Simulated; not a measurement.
# WCl6: bonding charge in real space

Aim: see in WCl6 how the density differs from that of free atoms, which states sit where, where a hole goes, how the functional moves the density and how compression changes the bonding charge. The geometry is as listed and is not relaxed.

Computed with an electronic-structure code (DFT r2SCAN, scalar-relativistic, plane waves, PAW, unless a step's input says otherwise).

## (1) Starting point

The structure is trigonal, space group R-3 (No. 148). Conventional cell: a = 6.088 Å, b = 6.088 Å, c = 16.680 Å, α = 90.00°, β = 90.00°, γ = 120.00°. Around W (site symmetry -3) lie 6 Cl at 2.24 Å. Around Cl (site symmetry 1) lie 1 W at 2.24 Å.

As a file:

```
CELL_PARAMETERS angstrom
-3.04400 5.27236 0.00000
-6.08800 0.00000 0.00000
-3.04400 1.75745 5.56000
ATOMIC_POSITIONS crystal
W 0.00000 0.00000 0.00000
Cl 0.21500 0.62500 0.24000
Cl 0.92000 0.21500 0.24000
Cl 0.62500 0.92000 0.24000
Cl 0.78500 0.37500 0.76000
Cl 0.08000 0.78500 0.76000
Cl 0.37500 0.08000 0.76000
```

The structure comes from the Crystallography Open Database.

## (2) Ground state at the listed geometry

input.yaml

```yaml
crystal:
  lattice:
    - [-3.044, 5.2723626582, 0.0]
    - [-6.088, 0.0, 0.0]
    - [-3.044, 1.7574542194, 5.56]
  atoms:
    - { symbol: W, position: [0.0, 0.0, 0.0] }
    - { symbol: Cl, position: [0.215, 0.625, 0.24] }
    - { symbol: Cl, position: [0.92, 0.215, 0.24] }
    - { symbol: Cl, position: [0.625, 0.92, 0.24] }
    - { symbol: Cl, position: [0.785, 0.375, 0.76] }
    - { symbol: Cl, position: [0.08, 0.785, 0.76] }
    - { symbol: Cl, position: [0.375, 0.08, 0.76] }
basis:
  ecutwfc: 500
  fft_grid_basis: typed
kpoints:
  mp_grid: { grid: [6, 6, 6] }
hamiltonian:
  xc: r2scan
scf:
  occupations: { method: gaussian, width: 0.05 }
output:
  forces: true
  stress: true
  eigenvalues: true
  bader: true
  write_density: true
  volumetric_format: npy
  elf: true
```

On the command line:

```bash
> dft run input.yaml --threads 2 --pin off --max-ram 4096MiB --backend cpu --events-out ev --progress --plain --runs-dir out
```

The log of the run, cut to the lines that bear on the results:

```text
Warning: RAYON_NUM_THREADS=2 ignored (pool sized by the plan → 2); use --threads N
[...]
Pseudopotentials: kind: paw
Pseudopotential: W, paw, valence charge 14, recommended cutoff 500 eV (meta_gga), W.paw
Pseudopotential: Cl, paw, valence charge 7, recommended cutoff 500 eV (meta_gga), Cl.paw
Functional definition: r2SCAN
[...]
Crystal: 7 atoms, lattice volume = 178.466 Å³
Basis set: ecut = 500 eV, 4497 PW (Γ), exchange–correlation on 180×180×192 points (64 copies of the dense FFT grid, shifted against one another)
Bands: 35, of which v1, the nominal top of the filled ones, is band 28 counted from 1 (27 counted from 0)
Symmetry: 6 space group operations
[...]
  atom   4  Cl     0.67378481    -1.11287246     0.50724859
  atom   5  Cl    -0.62688342    -1.13995099    -0.50724859
  atom   6  Cl     1.30066823     0.02707853    -0.50724859
  atom   7  Cl    -0.67378481     1.11287246    -0.50724859
[...]
--- Stress (GPa, compression-positive) ---
        6.605350      -0.000000      -0.000000
        0.000000       6.605350      -0.000000
       -0.000000      -0.000000       4.528260
  P = ⅓ Tr σ = 5.9130 GPa (59.130 kbar)
--- Band table (eV; the first three rows and the last of 40) ---
[...]
--- Bader charges: 7 sites ---
  site symbol  charge [e]  shift [e]
     0      W      2.5472     0.0035
     1     Cl     -0.4245     0.0006
     2     Cl     -0.4245     0.0006
     3     Cl     -0.4245     0.0006
     4     Cl     -0.4245     0.0006
     5     Cl     -0.4245     0.0006
     6     Cl     -0.4245     0.0006
  estimated error of the sums over rays = 2.7e-4 e
```

Run time: 46 s. Hardware: 2 threads of Arm Neoverse V2, shared host; peak memory 0.94 GiB.

## (3) The fields of the base run

Axes a, b and c in the maps are those of this run's conventional cell (a, b, c = 6.088, 6.088, 16.680 Å).

Density in a lattice plane of the grid's cell (edges 6.09 and 16.68 Å, at 0.000 of the third edge), which holds W and Cl.

Values in e/Å³, 12 rows by 6 columns:
```
0.17 1.23 0.68 0.18 0.03 0.16
0.01 0.04 0.08 0.04 0.08 0.03
0.01 0.03 0.03 0.70 0.68 0.29
0.01 0.03 0.16 0.13 0.16 0.03
0.01 0.29 0.76 0.69 0.03 0.03
0.00 0.02 0.08 0.05 0.08 0.02
0.01 0.03 0.03 0.69 0.76 0.29
0.01 0.03 0.16 0.13 0.16 0.03
0.01 0.29 0.68 0.70 0.03 0.03
0.01 0.03 0.08 0.04 0.08 0.04
0.17 0.16 0.03 0.18 0.68 1.23
3.47 0.62 0.15 0.04 0.15 0.62
```
Columns run along the first of these edges and rows up along the second, over one cell in 6 and 12 even steps from the bottom left corner. Atoms in the plane (fractional): W at (0.00, 0.00), Cl at (0.70, 0.08), Cl at (0.29, 0.92).

ELF in the same plane.

Values, 12 rows by 6 columns:
```
0.09 0.83 0.50 0.71 0.02 0.10
0.00 0.15 0.35 0.03 0.35 0.01
0.00 0.02 0.02 0.85 0.51 0.81
0.00 0.05 0.46 0.11 0.46 0.05
0.00 0.80 0.53 0.85 0.02 0.02
0.00 0.02 0.34 0.02 0.34 0.02
0.00 0.02 0.02 0.85 0.53 0.80
0.00 0.05 0.46 0.11 0.46 0.05
0.00 0.81 0.51 0.85 0.02 0.02
0.00 0.01 0.35 0.03 0.35 0.15
0.09 0.10 0.02 0.71 0.50 0.83
0.00 0.20 0.47 0.02 0.47 0.20
```
Columns run along the first of these edges and rows up along the second, over one cell in 6 and 12 even steps from the bottom left corner. Atoms in the plane (fractional): W at (0.00, 0.00), Cl at (0.70, 0.08), Cl at (0.29, 0.92).

Both are smooth fields of the valence electrons: close to the nuclei they are not physical.

The highest ELF values outside the cores: 0.90 beside Cl, off the lines to its neighbours, 0.8 Å from Cl; 0.90 in the shell around Cl, 0.8 Å from Cl.

The reference for the deformation density is the superposition of neutral spherical atoms (taken from a run stopped after its first cycle, not shown).

Deformation density: the crystal less neutral atoms. These are valence pseudo-densities (PAW): inside the atomic spheres they are not the true ones.

Deformation density in a lattice plane of the grid's cell (edges 6.09 and 6.09 Å, at 0.240 of the third edge), which holds Cl.

Ten even steps from ' ' (-90.60 × 10⁻³ e/Å³) to '@' (91.24 × 10⁻³ e/Å³):
```
==++====================++==....--##@@%%==::::--
--==========================..  ::==%%@@**--::::
++******++================++**++====**%%##++----
**%%@@%%##++++============++++****++**##**++==++
##@@@@%%**++++++++==========++++++++++++++++==++
**####++----++**++++++========++++++++++++======
++****==::..==****++++============++++==========
==++++++==..  ++**++++++========================
==++++******--==++++++++========================
====++++++****++++==============================
======++++++++++================++++++==========
==========++++++================++++++++++======
================================++++++****++====
++++++==========================++++******====++
**++++++==========================++++**++::  --
****++++++==========================++**++--  ::
==****++++========++++++++++++======++**##**==--
****++++++========++++++++++++++++====++##@@@@##
%%##**++++==========++++************++==++##@@@@
##**++++==============++****++==**%%##++----++**
```
Columns run along the first of these edges and rows up along the second, over one cell in 24 and 20 even steps from the bottom left corner. Atoms in the plane (fractional): Cl at (0.21, 0.62), Cl at (0.92, 0.21), Cl at (0.62, 0.92).

**What does the deformation density say about the bonding?**

- Cl–W (2.24 Å): Δρ is +0.15 e/Å³ at the midpoint.
- In all about 0.18 e an atom is rearranged against the free atoms.
- Bader charges: W +2.55 and Cl −0.42 e.

**Does the calculation give a gap?**

It is gapped, with a Kohn–Sham gap of 2.1 eV on the k-point mesh.

## (4) Densities by energy window

The windows are set from the levels of the base run, in eV from its Fermi level.

Changes to input.yaml since step 2:

```diff
@@ -22,9 +22,27 @@
   occupations: { method: gaussian, width: 0.05 }
+  n_extra_bands: 7
 output:
   forces: true
-  stress: true
+  stress: false
   eigenvalues: true
-  bader: true
-  write_density: true
+  bader: false
+  write_density: false
   volumetric_format: npy
-  elf: true
+  band_densities:
+    - { e_range: [-1.63, -1.02] }
+    - { e_range: [1.02, 1.63] }
+    - { e_range: [4.93, 5.38] }
+    - { e_range: [1.0, 1.77] }
+    - { e_range: [-2.8, -1.0] }
+    - { e_range: [-5.77, -3.25] }
+  dos:
+    e_range: [-30, 8]
+    de: 0.02
+    method: { smearing: { sigma: 0.03, scheme: gaussian } }
+    projected: { site_lists: { Cl: [Cl], W: [W] } }
+checkpoint:
+  read: start.run
+  write: ck
+  compress: false
+  write_wavefunctions: false
+  write_every: 100000
```

On the command line:

```bash
> dft run input.yaml --threads 2 --pin off --max-ram 4096MiB --backend cpu --events-out ev --progress --plain --runs-dir out
```

The log of the run:

```text
Warning: RAYON_NUM_THREADS=2 ignored (pool sized by the plan → 2); use --threads N
scf.n_extra_bands = 7 over 28 filled bands (N_el = 56.0): the run solves 35 bands
Engine: dft, aarch64-unknown-linux-gnu
[... 4 set-up lines as earlier in the session ...]
  parameter k0 = 0.174
  parameter k1 = 0.065
  parameter a1 = 4.9479
  exchange = r2scan_x(k0 = k0, k1 = k1, a1 = a1)
  correlation = r2scan_c
Crystal: 7 atoms, lattice volume = 178.466 Å³
Basis set: ecut = 500 eV, 4497 PW (Γ), exchange–correlation on 180×180×192 points (64 copies of the dense FFT grid, shifted against one another)
Bands: 35, of which v1, the nominal top of the filled ones, is band 28 counted from 1 (27 counted from 0)
[... 1 set-up line as earlier in the session ...]
Space group: R-3 (ITA 148), of the structure as read, at distance tolerance 5.6e-5 Å
k-points: 40 of 216
Non-local potential: W, projectors of the file, l = 0: 3, l = 1: 2, l = 2: 2, l = 3: 1
Non-local potential: Cl, projectors of the file, l = 0: 2, l = 1: 2, l = 2: 2
PAW form: soft (Blöchl's): semilocal exchange-correlation on the pseudo side does not see the compensation charge
PAW frozen core: W, regenerated for the run's functional (the file was generated under x = pbe(κ = 0.804, μ = 0.2195149727645171), c = pbe(β = 0.06672455060314922))
PAW frozen core: Cl, regenerated for the run's functional (the file was generated under x = pbe(κ = 0.804, μ = 0.2195149727645171), c = pbe(β = 0.06672455060314922))
PAW one-centre angular grid: W, 590 points (default); XC on 160 Gauss nodes
PAW one-centre angular grid: Cl, 302 points (default); XC on 160 Gauss nodes
Initial density: read from a saved state, or passed on in memory by an earlier SCF of this step, an earlier step, the calling program or the single point that the run made first
Stability of the state it starts from, as read at its close in the unpolarized treatment: not read negative (Ritz values of 1 − χ₀K, real part plus size of imaginary part, from 0.95 to 1.2, by its mixing steps under the symmetry group of the SCF that read it)
Initial wavefunctions: pseudopotential atomic-orbital guess
Functional: x = r2scan, c = r2scan; τ floored in thin density (d = 2e-4 eV/Å³)
iter 1 solved again at ethr=1.01e-6 eV; its pass at ethr=3.10e-3 eV (dr2=5.67e-4 eV) is discarded
SCF iter   1: F=—  HF=-16905.504280 eV  |F-HF|=—  |Δ(HF+E_count)|=         —  Δρ=4.85e-6  dr2=5.66e-8  dr2_τ=3.14e-9  ethr=1.01e-6  ⟨swp⟩=3.0  Hψ=10432  notcnv=0
eigensolver tolerance schedule: the retry pair's looser diagonalisation over-reported the residual by 10019.94 of it (diagonalisation noise at an unbounded share of the residual, at the tolerance the schedule requests for it); recorded, not acted on — ethr = c·dr2/N_el stays at c = 1.0e-1
preconditioner: auto → Resta (q_TF=auto, 2.249 Å⁻¹)  ε∞=4.2  [insulator: Δε(μ)=2.054 eV  Ē_g=10.706 eV  σ=0.050 eV  W_gap=1.00  n_scr=32 (ndim 8)  ℏωp=19.3 eV  f_vac=0.057  D(μ)=0.00/eV (n_scr^D=0)  ε∞_Penn≈4.2]
SCF iter   2: F=—  HF=-16905.504163 eV  |F-HF|=—  |Δ(HF+E_count)|=   1.17e-4  Δρ=2.32e-6  dr2=1.21e-8  dr2_τ=1.59e-9  ethr=1.01e-10  ⟨swp⟩=10.2  Hψ=7129  notcnv=0
SCF iter   3: F=-16905.504163 eV  HF=-16905.504163 eV  |F-HF|=2.31e-9  |Δ(HF+E_count)|=   6.82e-9  Δρ=1.23e-6  dr2=4.82e-9  dr2_τ=2.38e-10  ethr=2.17e-11  ⟨swp⟩=2.0  Hψ=3884  notcnv=0
SCF 1 converged in 3 iterations: F = -16905.504163 eV  dr2 = 4.82e-9
NSCF: frozen V_eff on 40 k-points
SCF converged after 3 iterations
Free energy (F): -16905.504163 eV
Harris-Foulkes:  -16905.504163 eV  (|F-HF|=2.31e-9)
Internal energy: -16905.504163 eV  (E = F + TS)
E sigma→0 (E₀):  -16905.504163 eV
Fermi energy:    3.049079 eV
--- Per-component energies (eV) ---
  E_band       = -529.076822
  E_kinetic    = 1415.167359
  E_local      = -3569.421912  (includes V_loc(G=0)·N_el)
  E_nonlocal   = 169.199189
  E_hartree    = 1283.566689
  E_xc         = -871.674811
  E_vxc        = -1064.765227  (∫ρ·V_xc dr)
  E_paw        = -12590.161053  (= ΣΔE_a)
  E_vpaw       = -101.929623  (= ΣTr[D̂ρ^β])
  E_aug_tail   = 0.000177  (compensation charges beyond the density's cutoff)
  E_vtau       = 55.540187  (kinetic-family band-sum trace: ∫τ·v_τ [+ j·A + Jᵃ·Aᵃ] dr)
  E_ewald      = -2740.773412
  E_core_change = -1.406390  (= ΣΔE_core)
  E_smearing   = -0.000000  (= −TS)
  E_closure    = -0.000000  (closes the sum)
  Σ components = -16905.504163   (vs F -16905.504163, Δ=0.00e0)
--- Forces (eV/Å), atoms counted from 1 ---
  atom   1  W     -0.00000000    -0.00000000     0.00000000
  atom   2  Cl     0.62690341     1.13999385     0.50729481
  atom   3  Cl    -1.30071534    -0.02708265     0.50729481
  atom   4  Cl     0.67381193    -1.11291120     0.50729481
  atom   5  Cl    -0.62690341    -1.13999385    -0.50729481
  atom   6  Cl     1.30071534     0.02708265    -0.50729481
  atom   7  Cl    -0.67381193     1.11291120    -0.50729481
  max |Σ_I F_I| component: 2.22e-16 eV/Å
--- Band table (eV; the first three rows and the last of 40) ---
  k-point 0: bands = ["-74.6450", "-38.1716", "-38.1617", "-38.1617", "-13.3388", "-12.2801", "-12.2801", "-11.9866", "-11.8249", "-11.8249", "-2.6913", "-2.2181", "-2.2181", "-2.0234", "-1.6262", "-1.6262", "-0.7858", "-0.7858", "-0.6918", "0.6137", "1.1997", "1.2942", "1.2942", "1.7383", "1.7383", "1.8189", "1.8310", "1.8310", "4.0753", "4.3789", "4.3789", "8.3665", "8.3665", "10.3069", "11.2506"]
  k-point 1: bands = ["-74.6450", "-38.1716", "-38.1617", "-38.1617", "-13.2945", "-12.2706", "-12.2706", "-12.0534", "-11.8360", "-11.8360", "-2.5774", "-2.2286", "-2.2286", "-2.0001", "-1.6391", "-1.6391", "-0.6618", "-0.6618", "-0.6297", "0.5501", "1.0878", "1.0878", "1.2413", "1.5028", "1.7657", "1.7657", "1.8688", "1.8688", "4.1940", "4.4269", "4.4269", "8.2997", "8.2997", "10.6021", "11.3699"]
  k-point 2: bands = ["-74.6450", "-38.1716", "-38.1617", "-38.1617", "-13.1897", "-12.2499", "-12.2499", "-12.2024", "-11.8598", "-11.8598", "-2.4454", "-2.2904", "-2.2904", "-1.7560", "-1.5323", "-1.5323", "-0.5410", "-0.5410", "-0.5380", "0.4614", "0.7572", "0.8538", "0.8538", "1.4043", "1.7347", "1.7347", "1.8928", "1.8928", "4.3605", "4.5115", "4.5115", "8.1797", "8.1797", "11.2423", "11.5540"]
  k-point 39: bands = ["-74.6450", "-38.1716", "-38.1617", "-38.1617", "-13.0531", "-12.3369", "-12.2677", "-12.0859", "-11.9794", "-11.9355", "-2.4326", "-2.3539", "-2.1854", "-1.7093", "-1.6213", "-1.4160", "-0.7008", "-0.4971", "-0.3591", "0.4656", "0.8688", "0.9833", "1.0470", "1.2353", "1.3145", "1.7469", "1.8498", "2.0001", "4.3138", "4.3817", "4.6177", "8.1069", "8.3223", "11.5985", "11.7064"]
--- Band densities, each state counted as filled ---
  window                                       electrons  max residual (eV)  cut levels
  e_range: [-1.63, -1.02]                       8.092593             8.9e-7           0
  e_range: [1.02, 1.63]                         5.500000             2.1e-4           0
  e_range: [4.93, 5.38]                         4.000000             1.9e-6           0
  e_range: [1, 1.77]                            6.000000             2.1e-6           0
  e_range: [-2.8, -1]                          18.000000             1.2e-6           0
  e_range: [-5.77, -3.25]                      18.000000             2.3e-6           0
```

Run time: 21 s. Hardware: 2 threads of Arm Neoverse V2, shared host; peak memory 0.94 GiB.

| window (eV from the valence-band maximum) | what it holds | electrons a cell | main Löwdin character |
| --- | --- | --- | --- |
| −4.7 to −2.2 eV | a separate group of bands | 18.00 | Cl 3p (75 %) and W 5d (20 %) |
| −1.8 to 0.0 eV | the whole upper valence band | 18.00 | Cl 3p (over 95 %) |
| −0.6 to 0.0 eV | the top of the valence band | 8.09 | Cl 3p (over 95 %) |
| +2.0 to +2.8 eV | a separate group of bands | 6.00 | W 5d (60 %) and Cl 3p (40 %) |
| +2.0 to +2.7 eV | the bottom of the conduction band | 5.50 | W 5d (60 %) and Cl 3p (40 %) |
| +5.96 to +6.41 eV | a separate group of bands | 4.00 | W 5d (50 %) and Cl 3p (45 %) |

Density of the top of the valence band, scaled to one electron a cell, in a lattice plane of the grid's cell (edges 6.09 and 6.09 Å, at 0.240 of the third edge), which holds Cl.

Values in 10⁻³ per Å³, 12 rows by 12 columns:
```
 0.61  0.45  0.43  0.28  0.47  3.42 19.45 18.81 20 23.20  3.89  0.35
 3.18  6.59  6.45  3.01  0.81  1.07  6.93 30.35 47.95 32.69  6.93  0.59
 6.01 21.86 31.15 22.83  5.86  1.02  1.42  7.31 20.22 19.50  5.95  0.45
 5.21 31.58 24.51 42.93 24.69  3.89  0.61  1.03  3.05  4.42  2.40  0.43
 2.13 18.90 47.36 18.79 33.94  8.80  1.21  0.34  0.55  0.83  0.65  0.27
 0.58  4.18 19.63 32.14 21.36  8.20  1.66  0.58  1.10  1.63  1.26  0.56
 1.36  0.84  3.01  7.24  7.43  3.74  1.15  0.83  3.18  8.06  8.72  4.47
 9.45  1.95  0.62  1.04  1.48  1.12  0.49  0.60  4.38 20.71 34.72 23.42
36.19  9.51  1.37  0.36  0.57  0.90  0.75  0.31  2.23 18.69 46.51 13.48
48.27 23.58  3.83  0.64  1.08  3.30  5.20  3.02  0.60  5.28 29.03 23.36
31.65 20.42  5.06  0.93  1.50  7.55 22.11 22.55  7.31  0.71  5.64 20.80
 5.94  5.44  2.40  0.67  1.08  7.28 32.57 49.75 34.52  7.91  0.72  2.82
```
Columns run along the first of these edges and rows up along the second, over one cell in 12 and 12 even steps from the bottom left corner. Atoms in the plane (fractional): Cl at (0.21, 0.62), Cl at (0.92, 0.21), Cl at (0.62, 0.92).

Löwdin projections on the PAW files' atomic orbitals give Cl 3p (over 95 %). In space (atomic cells sized by Bader volumes) the density divides as Cl over 95 % and W little. 

[end of part 1 of 3]
